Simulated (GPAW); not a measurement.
TiHg in GPAW: convergence with smearing width (eV)

TiHg:

```xyz
2
Lattice="3.0090 0.0000 0.0000 0.0000 3.0090 0.0000 0.0000 0.0000 4.0410" Properties=species:S:1:pos:R:3 pbc="T T T"
Hg    0.0000    0.0000    0.0000
Ti    1.5045    1.5045    2.0205
```

```yaml
Program: GPAW 26.7.0
Task: convergence study
Functional: RPBE
Potentials_or_basis: the program's PAW data sets (release 1.2.1) made for this functional
Cutoff: 600 eV
Basis: pw
k_mesh: 7 × 7 × 5
Occupations: fermi-dirac, width 0.5 eV
Spin: no spin polarisation
```

These are the settings of the first run; the series varies smearing width (eV), with any setting tied to it.

Hardware: 1 thread of Intel(R) Xeon(R) Platinum 8488C (Sapphire Rapids), with other jobs on the host.

```tsv
smearing width (eV)	energy less the tightest run, at zero smearing (meV/atom)	pressure (GPa)	SCF cycles	CPU time (s)	peak memory (GiB)
0.5	-32.39	10.21	11	16	0.16
0.3	-15.85	7.78	11	17	0.16
0.2	-6.99	7.03	11	14	0.16
0.15	-2.21	6.78	11	15	0.16
0.1	0.90	6.59	11	15	0.16
0.05	0.88	6.47	11	14	0.16
0.025	0.14	6.45	11	17	0.16
0.01	0.00	6.44	11	17	0.15
```

Against the tightest run, the energy stays within 1 meV/atom from 0.1 on; the pressure stays within 0.1 GPa from 0.05 on. Narrower smearing needs a denser k mesh, so at a fixed mesh the narrowest width isn't the most accurate. The tightest run that finished is the yardstick and may itself not be fully converged.

Spin-orbit coupling is left out, which matters for the levels of Hg.
